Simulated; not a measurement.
# TaN: response to strain, part 2 of 2

Aim: deform TaN (equal xy, yz and zx engineering shear strains of -3 %) and compute stress, forces and field gradients with LAPW, PAW and all-electron datasets made for the crystal.

DFT PBE; a database cell (COD). «Crystal datasets» are all-electron PAW datasets made for this crystal.

### 5 Datasets made for this crystal

Contents of input.yaml:

```yaml
crystal:
  lattice:
    - [5.1849992558, -0.0777749888, -0.0777749888]
    - [-2.659854744, 4.5292285685, -0.0284676217]
    - [-0.04362, -0.04362, 2.908]
  atoms:
    - { symbol: Ta, position: [0.0, 0.0, 0.0] }
    - { symbol: Ta, position: [0.3333333333, 0.6666666667, 0.5] }
    - { symbol: Ta, position: [0.6666666667, 0.3333333333, 0.5] }
    - { symbol: "N", position: [0.5, 0.0, 0.0] }
    - { symbol: "N", position: [0.5, 0.5, 0.0] }
    - { symbol: "N", position: [0.0, 0.5, 0.0] }
kpoints:
  mp_grid: { grid: [5, 5, 8] }
scf:
  occupations: { method: fermi_dirac, width: 0.03 }
hamiltonian:
  xc: pbe
  pseudopotentials: { kind: all_electron, datasets: crystal }
output:
  forces: true
  stress: true
  eigenvalues: true
  efg: { contact_densities: true }
```

On the command line:

```sh
$ dft run input.yaml --threads 2 --pin off --max-ram 6144MiB --backend cpu --events-out ev --progress --plain --runs-dir out
```

The program printed:

```text
hamiltonian.pseudopotentials.datasets: crystal makes datasets for this crystal and solves the spheres of its atoms anew in each pass: cutoff 520.0 eV, the density's 2080.0 eV; for an error of 0.50 meV an atom under PBE, 3.0 meV for the cell; an energy difference from a run of another recipe may be off by several times the error for the cell, under r2SCAN by more, where some 0.1 meV an atom stays at smaller errors; N in spheres of 0.826 Å, 5 of its electrons in bands; Ta in spheres of 1.196 Å, 27 of its electrons in bands
band count auto-derived: 64 (N_el = 96.0; filled up to band 48; 58 by the electrons, moments and atoms)
Ta: output.efg is read without spin–orbit coupling, which moves field gradients at and beside such atoms by some per cent and up to a factor of two; PAW files take it under magnetization.noncollinear and magnetization.spin_orbit
Engine: dft
Pseudopotentials: kind: all_electron
Pseudopotential: Ta, paw, valence charge 27, recommended cutoff 520 eV (normal), Koelling and Harmon's equation, gaussian nucleus
Pseudopotential: N, paw, valence charge 5, recommended cutoff 520 eV (normal), Koelling and Harmon's equation, gaussian nucleus
Functional definition: PBE
  parameter kappa = 0.804
  parameter beta = 0.06672455060314922
  exchange = pbe_x(kappa = kappa, mu = beta*pi^2/3)
  correlation = pbe_c(beta = beta)
Crystal: 6 atoms, lattice volume = 67.659 Å³
Basis set: ecut = 520 eV, 1833 PW (Γ), exchange–correlation on 80×80×48 points (8 copies of the dense FFT grid, shifted against one another)
Bands: 64, of which v1, the nominal top of the filled ones, is band 48 counted from 1 (47 counted from 0)
Symmetry: 2 space group operations
Space group: P-1 (ITA 2), of the structure as read, at distance tolerance 4.1e-5 Å
k-points: 101 of 200
Non-local potential: Ta, projectors of the file, l = 0: 2, l = 1: 2, l = 2: 1, l = 3: 2
Non-local potential: N, projectors of the file, l = 0: 1, l = 1: 1
PAW form: soft (Blöchl's): semilocal exchange-correlation on the pseudo side does not see the compensation charge
PAW one-centre angular grid: Ta, 590 points (default); XC on its mesh's 1777 points in the sphere
PAW one-centre angular grid: N, 110 points (default); XC on its mesh's 1893 points in the sphere
Initial density: superposition of atomic densities (neutral atoms: chi_scale 0, normalization atom)
Initial wavefunctions: pseudopotential atomic-orbital guess
Functional: x = pbe(κ = 0.804, μ = 0.2195149727645171), c = pbe(β = 0.06672455060314922)
iter 1 solved again at ethr=4.26e-2 eV; its pass at ethr=1.00e-1 eV (dr2=4.09e1 eV) is discarded
SCF iter   1: F=—  HF=-1278192.174349 eV  |F-HF|=—  |Δ(HF+E_count)|=         —  Δρ=2.22e-1  dr2=4.01e1  ethr=4.26e-2  ⟨swp⟩=2.0  Hψ=30527  notcnv=0
preconditioner: auto → Kerker (q_TF=auto, 2.892 Å⁻¹)  [metal: Δε(μ)=0.030 eV  Ē_g=23.246 eV  σ=0.030 eV  W_gap=0.24  n_scr=32 (ndim 8)  ℏωp=42.8 eV  f_vac=0.000  D(μ)=1.20/eV (n_scr^D=6)]
SCF iter   2: F=—  HF=-1278183.309722 eV  |F-HF|=—  |Δ(HF+E_count)|=    8.86e0  Δρ=7.61e-2  dr2=5.12e0  ethr=4.17e-2  ⟨swp⟩=3.0  Hψ=13907  notcnv=0  defer=1
SCF iter   3: F=—  HF=-1278181.917722 eV  |F-HF|=—  |Δ(HF+E_count)|=    1.39e0  Δρ=3.72e-2  dr2=5.66e-1  ethr=5.34e-3  ⟨swp⟩=3.4  Hψ=15001  notcnv=0  defer=1
SCF iter   4: F=—  HF=-1278181.855892 eV  |F-HF|=—  |Δ(HF+E_count)|=   6.18e-2  Δρ=1.49e-2  dr2=6.94e-2  ethr=5.89e-4  ⟨swp⟩=3.1  Hψ=15794  notcnv=0  defer=2
SCF iter   5: F=—  HF=-1278181.845853 eV  |F-HF|=—  |Δ(HF+E_count)|=   1.00e-2  Δρ=3.78e-3  dr2=7.13e-3  ethr=7.23e-5  ⟨swp⟩=3.0  Hψ=15180  notcnv=0  defer=3
iter 6 solved again at ethr=3.66e-7 eV; its pass at ethr=7.43e-6 eV (dr2=3.51e-4 eV) is discarded
SCF iter   6: F=—  HF=-1278181.846596 eV  |F-HF|=—  |Δ(HF+E_count)|=   7.43e-4  Δρ=9.81e-4  dr2=3.56e-4  ethr=3.66e-7  ⟨swp⟩=2.0  Hψ=26302  notcnv=0  defer=1
SCF iter   7: F=—  HF=-1278181.846633 eV  |F-HF|=—  |Δ(HF+E_count)|=   3.66e-5  Δρ=3.11e-4  dr2=4.85e-5  ethr=3.66e-7  ⟨swp⟩=3.0  Hψ=11568  notcnv=0
SCF iter   8: F=—  HF=-1278181.846605 eV  |F-HF|=—  |Δ(HF+E_count)|=   2.76e-5  Δρ=1.28e-4  dr2=1.17e-5  ethr=5.05e-8  ⟨swp⟩=3.0  Hψ=14621  notcnv=0
SCF iter   9: F=—  HF=-1278181.846598 eV  |F-HF|=—  |Δ(HF+E_count)|=   6.92e-6  Δρ=4.58e-5  dr2=1.57e-6  ethr=1.22e-8  ⟨swp⟩=3.0  Hψ=13694  notcnv=0  defer=1
SCF iter  10: F=—  HF=-1278181.846598 eV  |F-HF|=—  |Δ(HF+E_count)|=   2.23e-7  Δρ=1.84e-5  dr2=2.38e-7  ethr=1.64e-9  ⟨swp⟩=3.0  Hψ=12316  notcnv=0  defer=1
SCF iter  11: F=-1278181.846598 eV  HF=-1278181.846598 eV  |F-HF|=2.14e-8  |Δ(HF+E_count)|=   4.14e-8  Δρ=5.54e-6  dr2=3.49e-8  ethr=2.48e-10  ⟨swp⟩=3.0  Hψ=12008  notcnv=0  defer=1
SCF 1 converged in 11 iterations: F = -1278181.846598 eV  dr2 = 3.49e-8
  Residual-converged pass: ⟨swp⟩=3.0  Hψ=11230  notcnv=0  max |occ|·‖R‖ = 6.6e-6 eV (tolerance 6.7e-6 eV)  dr2=3.49e-8  dr2_onsite=1.72e-8  max |Δocc| = 1.7e-10
SCF converged after 11 iterations
Free energy (F): -1278181.846598 eV
Harris-Foulkes:  -1278181.846598 eV  (|F-HF|=2.14e-8)
Internal energy: -1278181.843771 eV  (E = F + TS)
E sigma→0 (E₀):  -1278181.845184 eV
Entropy (-TS):   -0.002827 eV (-0.471 meV/atom)
Past the cutoff: the bands carry plane waves up to 1.75 times it, of which those up to 1.5 times it add -0.000313 eV an atom, each by itself; the spheres take 0.000164 eV an atom off the energy for waves past 1.75 times it
By the cutoff:   a pressure is off by up to 0.007 GPa (1.2 times the spheres' own share and the shells' term, over an atom's volume, and 0.004 GPa: a bound that held against runs at twice the plane waves)
Past the cutoffs: a stress includes 0.0021 GPa for waves and charges beyond them, in addition to the slope of what the spheres take
In the spheres:  the bands' charges fall short by 2.1e-6 e at most (sound up to 1e-3)
Fermi energy:    24.692752 eV
--- Per-component energies (eV) ---
  The terms above E_closure are by the made datasets' own strengths, without shells solved beside the bands.
--- Forces (eV/Å), atoms counted from 1 ---
  atom   1  Ta     0.00000000     0.00000000     0.00000000
  atom   2  Ta     0.50643053    -0.00039382     0.06745686
  atom   3  Ta    -0.50643053     0.00039382    -0.06745686
  atom   4  N      0.00000000     0.00000000     0.00000000
  atom   5  N      0.00000000     0.00000000     0.00000000
  atom   6  N      0.00000000     0.00000000     0.00000000
  max |Σ_I F_I| component: 0.00e0 eV/Å
--- Stress (GPa, compression-positive) ---
       10.750924       3.880413       6.457150
        3.880413      11.141916       6.438550
        6.457150       6.438550      12.047781
  P = ⅓ Tr σ = 11.3135 GPa (113.135 kbar)
--- PAW observables at the nuclei: V_zz in 10²¹ V/m², potentials from the cell's mean, atoms counted from 1 ---
  atom   1  Ta V_zz =   -46.171495   η = 0.1339   by run symmetry: allowed
            electrostatic potential = -14499.439839 V   contact ρ = 8150557.523624 e/Å³
  atom   2  Ta V_zz =   -37.713442   η = 0.0676   by run symmetry: allowed
            electrostatic potential = -14499.413805 V   contact ρ = 8150610.954455 e/Å³
  atom   3  Ta V_zz =   -37.713442   η = 0.0676   by run symmetry: allowed
            electrostatic potential = -14499.413805 V   contact ρ = 8150610.954455 e/Å³
  atom   4  N  V_zz =    +2.994916   η = 0.8432   by run symmetry: allowed
            electrostatic potential = -529.027242 V   contact ρ = 1414.937609 e/Å³
  atom   5  N  V_zz =    +2.870562   η = 0.7510   by run symmetry: allowed
            electrostatic potential = -528.991761 V   contact ρ = 1414.848007 e/Å³
  atom   6  N  V_zz =    +3.068282   η = 0.9130   by run symmetry: allowed
            electrostatic potential = -529.062417 V   contact ρ = 1415.055604 e/Å³
--- Band table (eV; the first three rows and the last of 101) ---
  k-point 0: bands = ["-44.5646", "-44.5160", "-44.1637", "-11.5052", "-11.4774", "-11.0975", "-11.0854", "-10.8842", "-10.7486", "-10.7480", "-10.7161", "-9.9796", "3.6537", "3.6831", "3.6946", "3.6965", "3.7055", "3.7140", "3.7168", "3.7227", "3.7258", "3.7300", "3.7324", "3.7350", "3.7722", "3.7932", "3.8775", "3.8778", "3.9813", "3.9832", "4.0159", "4.0227", "4.0694", "6.2185", "9.4328", "9.5291", "14.3863", "17.3221", "17.5807", "18.3903", "18.5431", "19.0840", "21.4728", "21.5552", "21.7213", "22.1678", "22.5808", "23.2166", "23.6700", "25.4576", "25.4804", "25.9185", "26.8377", "26.9516", "27.7861", "27.8999", "27.9466", "28.3108"]
  k-point 1: bands = ["-44.5577", "-44.5092", "-44.1582", "-11.4819", "-11.4546", "-11.0744", "-11.0687", "-11.0225", "-10.8784", "-10.7450", "-10.7143", "-10.0781", "3.6583", "3.6822", "3.6907", "3.6957", "3.7112", "3.7156", "3.7192", "3.7241", "3.7303", "3.7306", "3.7336", "3.7359", "3.7647", "3.7853", "3.8775", "3.8780", "3.9805", "3.9823", "4.0195", "4.0262", "4.0621", "6.5643", "9.2782", "9.3589", "14.9551", "17.3405", "17.5760", "18.2791", "18.4267", "18.9228", "20.8052", "20.9392", "21.4845", "22.2244", "23.2417", "23.5784", "23.9905", "25.3681", "25.4058", "26.0931", "27.0591", "27.1027", "27.7727", "27.7979", "27.9984", "28.9953"]
  k-point 2: bands = ["-44.5408", "-44.4930", "-44.1449", "-11.4254", "-11.3994", "-11.3706", "-11.1823", "-11.0153", "-10.9950", "-10.7392", "-10.7141", "-10.3094", "3.6663", "3.6783", "3.6795", "3.6950", "3.7119", "3.7196", "3.7228", "3.7280", "3.7341", "3.7367", "3.7453", "3.7456", "3.7524", "3.7684", "3.8775", "3.8784", "3.9783", "3.9802", "4.0283", "4.0348", "4.0459", "7.4570", "8.9079", "8.9555", "16.4386", "17.1811", "17.3370", "17.7919", "18.1445", "18.2703", "20.0470", "20.1930", "22.4037", "22.6523", "23.8711", "23.9180", "24.3683", "24.6901", "24.9908", "26.5449", "27.6394", "27.7225", "28.0848", "28.2546", "28.4615", "30.3462"]
  k-point 100: bands = ["-44.5466", "-44.5201", "-44.1585", "-11.5141", "-11.4049", "-11.1056", "-11.0089", "-10.9795", "-10.9173", "-10.7770", "-10.7397", "-10.0778", "3.6746", "3.6878", "3.6907", "3.6997", "3.7049", "3.7105", "3.7167", "3.7193", "3.7231", "3.7280", "3.7355", "3.7365", "3.7706", "3.7821", "3.8762", "3.8783", "3.9806", "3.9825", "4.0191", "4.0259", "4.0621", "7.1214", "8.5801", "9.3561", "16.0303", "16.3511", "17.7400", "18.2951", "18.8413", "18.9775", "19.2292", "20.0056", "20.9093", "21.8078", "23.7335", "24.2929", "25.6775", "25.7908", "26.1491", "26.7534", "27.1748", "27.2405", "27.6422", "28.3626", "28.5591", "28.6589"]
```

It took 67 s on 2 threads of Intel Xeon Platinum 8488C (Sapphire Rapids), shared host; peak memory 2.2 GiB.

This run gives: pressure 11.31 GPa; no gap; largest force 0.511 eV/Å; Vzz Ta1 -46.2 (η = 0.13), Ta2 -37.7 (η = 0.07), N4 2.99 (η = 0.84), N5 2.87 (η = 0.75) (10²¹ V/m²).

### 6 Stress and forces compared

Stress (GPa, compression positive):

```
          method     xx     yy     zz    yz    xz    xy
            LAPW  10.75  11.14  12.05  6.44  6.46  3.88
             PAW  10.69  11.08  12.07  6.49  6.51  3.90
crystal datasets  10.75  11.14  12.05  6.44  6.46  3.88
```

Forces (eV/Å):

```
atom  LAPW x  LAPW y  LAPW z   PAW x  PAW y   PAW z  crystal datasets x  crystal datasets y  crystal datasets z
 Ta1   0.000   0.000   0.000   0.000  0.000   0.000               0.000               0.000               0.000
 Ta2   0.506   0.000   0.067   0.510  0.000   0.068               0.506               0.000               0.067
 Ta3  -0.506   0.000  -0.067  -0.510  0.000  -0.068              -0.506               0.000              -0.067
  N4   0.000   0.000   0.000   0.000  0.000   0.000               0.000               0.000               0.000
  N5   0.000   0.000   0.000   0.000  0.000   0.000               0.000               0.000               0.000
  N6   0.000   0.000   0.000   0.000  0.000   0.000               0.000               0.000               0.000
```

```
          method  pressure (GPa)  largest force (eV/Å)  Vzz Ta1 (10²¹ V/m²)  Vzz Ta2 (10²¹ V/m²)  Vzz N4 (10²¹ V/m²)  SCF cycles, all passes
            LAPW           11.31                 0.511                    –                    –                   –                      13
             PAW           11.28                 0.515               -46.26               -40.48                2.96                       7
crystal datasets           11.31                 0.511               -46.17               -37.71                2.99                      11
```

### 7 Summary of results

This closing draws on all 2 parts.

```
                                 quantity                                              value
                                 pressure  LAPW 11.31, PAW 11.28, crystal datasets 11.31 GPa
largest shear or deviatoric stress (LAPW)                                           6.46 GPa
```

The largest part of the stress beyond the pressure is 6.46 GPa in size; the atoms are carried along and not relaxed. No run of the undeformed cell stands beside it, so the pressure holds what the given cell had before the change. PAW: stress within 0.06 GPa of LAPW, forces within 4 meV/Å. Crystal datasets: stress within 0.01 GPa of LAPW, forces within 1 meV/Å. Spin-orbit coupling is left out, though the cell holds Ta; in elements this heavy it can shift bands and gaps by tenths of an eV.
